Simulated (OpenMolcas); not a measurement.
# Os⁵⁺ among point charges: CASSCF and CASPT2 levels and susceptibility, part 2 of 2

Aim: the splitting of the states of Os⁵⁺ in the field of 6 point charges, its lowest levels with spin-orbit coupling and its magnetic susceptibility.

OpenMolcas 26.06; ANO-RCC-VDZP, DKH2, active space 3 electrons in 5 orbitals (5d), orbitals: per spin and parity. Surroundings: 6 point charges of -1.7 e arranged as a tetragonal octahedron (D4h), 1.92 Å from the ion, with the axial distance 1.958 Å. The steps go on from the part before.

## 6. CASPT2: IPEA 0.25, imaginary shift 0.1 (closed shells correlated: 5s 5p)

File a.inp:

```
>>> COPY JOB001 $Project.JobIph
&CASPT2
Multistate=10 1 2 3 4 5 6 7 8 9 10
NoMult
Frozen=14 16
IPEA=0.25
Imaginary=0.1
MaxIter=60
WThr=0.0 0.3 0.05
PrWF=0.5
NoMix
>>> COPY JOB002 $Project.JobIph
&CASPT2
Multistate=40 1 2 3 4 5 6 7 8 9 10 11 12 13 14 15 16 17 18 19 20 21 22
23 24 25 26 27 28 29 30 31 32 33 34 35 36 37 38 39 40
NoMult
Frozen=14 16
IPEA=0.25
Imaginary=0.1
MaxIter=60
WThr=0.0 0.3 0.05
PrWF=0.5
NoMix
```

The log of the run:

```text
Orbital specifications:
      -----------------------

      Symmetry species                           1   2
                                                ag  au
      Frozen orbitals                           14  16
      Inactive orbitals                          1   3
      Active orbitals                            5   0
      Secondary orbitals                        16  13
      Deleted orbitals                           0   0
      Number of basis functions                 36  32
Type of calculation                        SS-CASPT2
      Fock operator                              state-specific
      IPEA shift                                 0.25
      Real shift                                 0.00
      Imaginary shift                            0.10
      The input orbitals will be transformed to quasi-canonical
Reference energy:      -17246.2759720008
      E2 (Non-variational):      -0.1685413306
      Shift correction:          -0.0000512835
      E2 (Variational):          -0.1685926142
      Total energy:          -17246.4445646150
      Residual norm:              0.0000006167
      Reference weight:           0.97273
      Contributions to the CASPT2 correlation energy
      Active & Virtual Only:         -0.0094753063
      One Inactive Excited:          -0.0753724407
      Two Inactive Excited:          -0.0836935837
Reference energy:      -17246.2329202988
      E2 (Non-variational):      -0.1682437005
      Shift correction:          -0.0000509167
      E2 (Variational):          -0.1682946173
      Total energy:          -17246.4012149160
      Residual norm:              0.0000007484
      Reference weight:           0.97278
      Contributions to the CASPT2 correlation energy
      Active & Virtual Only:         -0.0094122547
      One Inactive Excited:          -0.0755540649
      Two Inactive Excited:          -0.0832773809
::    CASPT2 Root  1     Total energy: -17246.44456462
::    CASPT2 Root  2     Total energy: -17246.40121492
::    CASPT2 Root  3     Total energy: -17246.40121491
::    CASPT2 Root  4     Total energy: -17246.39880693
::    CASPT2 Root  5     Total energy: -17246.37716418
::    CASPT2 Root  6     Total energy: -17246.37212356
::    CASPT2 Root  7     Total energy: -17246.37212357
::    CASPT2 Root  8     Total energy: -17246.33009079
::    CASPT2 Root  9     Total energy: -17246.32905752
::    CASPT2 Root 10     Total energy: -17246.32905752
Orbital specifications:
      -----------------------

      Symmetry species                           1   2
                                                ag  au
      Frozen orbitals                           14  16
      Inactive orbitals                          1   3
      Active orbitals                            5   0
      Secondary orbitals                        16  13
      Deleted orbitals                           0   0
      Number of basis functions                 36  32
Type of calculation                        SS-CASPT2
      Fock operator                              state-specific
      IPEA shift                                 0.25
      Real shift                                 0.00
      Imaginary shift                            0.10
      The input orbitals will be transformed to quasi-canonical
Reference energy:      -17246.1991760412
      E2 (Non-variational):      -0.1749296064
      Shift correction:          -0.0000709062
      E2 (Variational):          -0.1750005126
      Total energy:          -17246.3741765538
      Residual norm:              0.0000004070
      Reference weight:           0.97031
      Contributions to the CASPT2 correlation energy
      Active & Virtual Only:         -0.0127600378
      One Inactive Excited:          -0.0770868907
      Two Inactive Excited:          -0.0850826779
Reference energy:      -17246.1988161873
      E2 (Non-variational):      -0.1745414010
      Shift correction:          -0.0000701425
      E2 (Variational):          -0.1746115435
      Total energy:          -17246.3734277308
      Residual norm:              0.0000004266
      Reference weight:           0.97047
      Contributions to the CASPT2 correlation energy
      Active & Virtual Only:         -0.0127011106
      One Inactive Excited:          -0.0767966209
      Two Inactive Excited:          -0.0850436696
::    CASPT2 Root  1     Total energy: -17246.37417655
::    CASPT2 Root  2     Total energy: -17246.37342773
::    CASPT2 Root  3     Total energy: -17246.37031333
::    CASPT2 Root  4     Total energy: -17246.37031333
::    CASPT2 Root  5     Total energy: -17246.37024035
::    CASPT2 Root  6     Total energy: -17246.34760971
::    CASPT2 Root  7     Total energy: -17246.34688866
::    CASPT2 Root  8     Total energy: -17246.34688867
::    CASPT2 Root  9     Total energy: -17246.34126349
::    CASPT2 Root 10     Total energy: -17246.32804374
::    CASPT2 Root 11     Total energy: -17246.32804374
::    CASPT2 Root 12     Total energy: -17246.32629259
::    CASPT2 Root 13     Total energy: -17246.32465429
::    CASPT2 Root 14     Total energy: -17246.32526947
::    CASPT2 Root 15     Total energy: -17246.32526947
::    CASPT2 Root 16     Total energy: -17246.31932598
::    CASPT2 Root 17     Total energy: -17246.31756270
::    CASPT2 Root 18     Total energy: -17246.30900007
::    CASPT2 Root 19     Total energy: -17246.30394097
::    CASPT2 Root 20     Total energy: -17246.30394098
::    CASPT2 Root 21     Total energy: -17246.28512769
::    CASPT2 Root 22     Total energy: -17246.28083627
::    CASPT2 Root 23     Total energy: -17246.28083627
::    CASPT2 Root 24     Total energy: -17246.27671860
::    CASPT2 Root 25     Total energy: -17246.27850600
::    CASPT2 Root 26     Total energy: -17246.27850600
::    CASPT2 Root 27     Total energy: -17246.26734320
::    CASPT2 Root 28     Total energy: -17246.26379035
::    CASPT2 Root 29     Total energy: -17246.26127793
::    CASPT2 Root 30     Total energy: -17246.26127792
```

Time for this run: 3.5 s (1 thread, shared host).

SS-CASPT2: lowest energy less the reference's lowest, -0.1686 hartree; reference weights 0.967 to 0.973.

Spin-free states, with their symmetry labels:

```tsv
state	degeneracy	E (cm-1)	free-ion L (%)
4B1	1	0	F (100)
4E	2	9514	F (100)
4B2	1	10043	F (100)
4A2	1	14793	F (80)
2A1	1	15448	G (68)
2B1	1	15613	G (67)
4E	2	15899	F (88)
2E	2	16296	G (49)
2A2	1	16312	G (49)
2B2	1	21279	D (41)
2E	2	21437	D (42)
2A1	1	22672	G (100)
4A2	1	25124	P (80)
4E	2	25351	P (88)
2E	2	25573	H (50)
2B2	1	25958	G (56)
2E	2	26182	H (48)
2A2	1	26317	H (59)
2B1	1	27487	H (50)
2A1	1	27874	H (50)
2A2	1	29753	P (51)
2E	2	30863	H (44)
2B2	1	34992	D (59)
2E	2	35934	H (69)
```

With spin-orbit coupling:

| E (cm-1) | Degeneracy | Label | 2S+1 | g |
| --- | --- | --- | --- | --- |
| 0 | 2 | E3/2 | 4 | 0.45 1.52 1.52 |
| 200 | 2 | E1/2 | 4 | 0.83 0.83 1.94 |
| 8930 | 2 | E3/2 | 4 | 2.08 2.08 2.93 |
| 8990 | 2 | E1/2 | 4 | 1.77 2.78 2.78 |
| 11950 | 2 | E3/2 | 4 | 0.07 0.10 0.10 |
| 14340 | 2 | E3/2 | 4 | 1.69 2.02 2.02 |
| 14690 | 2 | E1/2 | 4 | 1.74 1.74 3.93 |
| 15090 | 2 | E1/2 | 4 | 0.22 3.15 3.15 |
| 15550 | 2 | E3/2 | 4 | 1.52 3.38 3.38 |
| 15760 | 2 | E1/2 | 4 | 1.77 1.77 4.91 |
| 17810 | 2 | E1/2 | 2 | 0.73 2.51 2.51 |
| 18000 | 2 | E3/2 | 4 | 0.55 2.48 2.48 |
| 18170 | 2 | E3/2 | 4 | 0.41 0.41 3.80 |
| 20420 | 2 | E1/2 | 4 | 1.11 1.11 1.27 |
| 21470 | 2 | E1/2 | 2 | 2.94 3.61 3.61 |
| 22750 | 2 | E1/2 | 2 | 0.29 0.29 2.78 |
| 22770 | 2 | E3/2 | 2 | 0.79 1.59 1.59 |
| 26510 | 2 | E1/2 | 4 | 0.57 0.57 0.71 |
| 27010 | 2 | E3/2 | 4 | 0.44 0.47 0.47 |
| 27610 | 2 | E1/2 | 2 | 0.07 0.73 0.73 |
| 27740 | 2 | E3/2 | 4 | 0.36 0.36 3.70 |
| 28270 | 2 | E1/2 | 4 | 0.86 2.61 2.61 |
| 29960 | 2 | E3/2 | 2 | 0.99 0.99 2.29 |
| 30400 | 2 | E1/2 | 2 | 1.13 1.13 2.04 |

Powder χT (cm³ K/mol): 0.15 at 2 K, 0.15 at 5 K, 0.15 at 10 K, 0.16 at 20 K, 0.16 at 50 K, 0.18 at 100 K, 0.19 at 150 K, 0.19 at 200 K, 0.20 at 250 K, 0.21 at 300 K.

## 7. The methods side by side

A. CASSCF
B. SS-CASPT2, IPEA 0.25, imaginary shift 0.1 (closed shells correlated: 5s 5p)

```tsv
method	ground state	first state of that spin (cm-1)	first gap with spin-orbit (cm-1)	χT at 300 K
A	4B1	4E 9449	185.9	0.22
B	4B1	4E 9514	196.9	0.21
```

## 8. Results

What follows sums up all 2 parts.

| quantity | value |
| --- | --- |
| method | SS-CASPT2, IPEA 0.25, imaginary shift 0.1 (closed shells correlated: 5s 5p) |
| spin-free ground state | 4B1, 1-fold in its orbital part |
| first state of the same spin within the active space | 4E at 9510 cm⁻¹ |
| lowest level | 2-fold E3/2, g = 0.45, 1.52, 1.52 |
| next level | 196.9 cm⁻¹ |
| χT at 300 K | 0.21 cm³ K/mol |
| effective moment at 300 K | 1.29 μB |

Cost by method:

```tsv
method	time of its own steps	time with the reference
A. CASSCF	7.2 s	7.2 s
B. SS-CASPT2, IPEA 0.25, imaginary shift 0.1, +5s 5p	3.5 s	11 s
```

Times are of one thread on a shared host.

The spin-free ground state (4B1) comes to 100 % from free-ion F terms and keeps the highest spin of the shell. χT at 300 K is 0.21, against 1.88 cm³ K/mol for the spin alone, so spin-orbit coupling lowers it. The field of point charges can differ much from that of real complexes. This is an electrostatic model: the charges have no orbitals.

Of two timed runs behind this, the shorter needed 3.5 s of wall time and the longer 7.2 s, on one thread (processor not recorded). Launch command: `OMP_NUM_THREADS=1 MOLCAS_MEM=1689 MOLCAS_PROJECT=a pymolcas a.inp > a.log`.
